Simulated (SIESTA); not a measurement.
MnNiO2:

```
Ni Mn O
1.0
     3.09444    0.00000    0.00000
     0.00000    3.09444    0.00000
     0.00000    0.00000    4.37409
Ni Mn O
1 1 2
Cartesian
  0.0000 0.0000 0.0000
  1.5472 1.5472 2.1870
  0.0000 0.0000 2.1870
  1.5472 1.5472 0.0000
```

The cell comes from a database or a generator and needn't be the stable form of this composition.

| Quantity | Value |
| --- | --- |
| Program | SIESTA 5.4.2 |
| Task | single point |
| Functional | PBEsol |
| Potentials or basis | PseudoDojo 0.4 standard (PBEsol files) |
| Basis | DZP (energy shift 0.003 Ry; two zetas on semicore shells) |
| Grid cutoff | 800 Ry |
| Energy shift | 0.003 Ry |
| k mesh | 9 × 9 × 6 |
| Occupations | fermi-dirac, width 0.05 eV |
| Spin | collinear spin, ferromagnetic start |
| Starting moments | [1.0, 4.0, 0.0, 0.0] μB |

On this cell: pressure -14.2 GPa; largest force under 0.003 eV/Å; net moment 6.30 μB per cell; site moments Ni +1.39; Mn +4.49; O +0.18, +0.24 μB; band gap on the k mesh none (metal or under the smearing width).

The same run follows on a disturbed copy (atoms moved at random, drawn with an rms of 0.05 Å):

```xyz
4
Lattice="3.0944 0.0000 0.0000 0.0000 3.0944 0.0000 0.0000 0.0000 4.3741" Properties=species:S:1:pos:R:3 pbc="T T T"
Ni    0.0093    0.0261    0.0061
Mn    1.5350    1.5610    2.1711
O     0.0330   -0.0273    2.1994
O     1.5640    1.5207   -0.0073
```

Task: What changes?

Result: The energy (extrapolated to zero smearing) moves by +3.0 meV/atom; pressure -13.9 GPa; largest force 0.279 eV/Å; net moment 6.31 μB per cell; site moments Ni +1.39; Mn +4.49; O +0.19, +0.24 μB; band gap on the k mesh none (metal or under the smearing width).

Forces in eV/Å, atoms in the order of the input:
```
Ni   0.003 -0.089 -0.034
Mn   0.198 -0.171  0.095
O   -0.179  0.151 -0.092
O   -0.019  0.109  0.029
```

Stress tensor (GPa, compression positive):
```
-12.91  -0.22   0.01
 -0.22 -12.91   0.02
  0.01   0.02 -16.00
```

Caveats: short orbitals over semicore shells can move pressures by several GPa; the basis of atomic orbitals isn't converged, which shifts pressures, moduli and gaps; semilocal functionals often make such compounds metallic where correlation or magnetic order opens a gap, which also shifts bond lengths; only a ferromagnetic start was run, and an antiferromagnetic order may lie lower in energy.

Cost: of two timed runs behind this (PBEsol single point; inputs of 4 atoms), the shorter took 3.3 min of wall time and the longer 3.6 min, on one thread of Arm Neoverse V2. Launch command: `siesta MnNiO2.fdf > MnNiO2.out 2>&1`. The hosts were shared, so the times are rough.
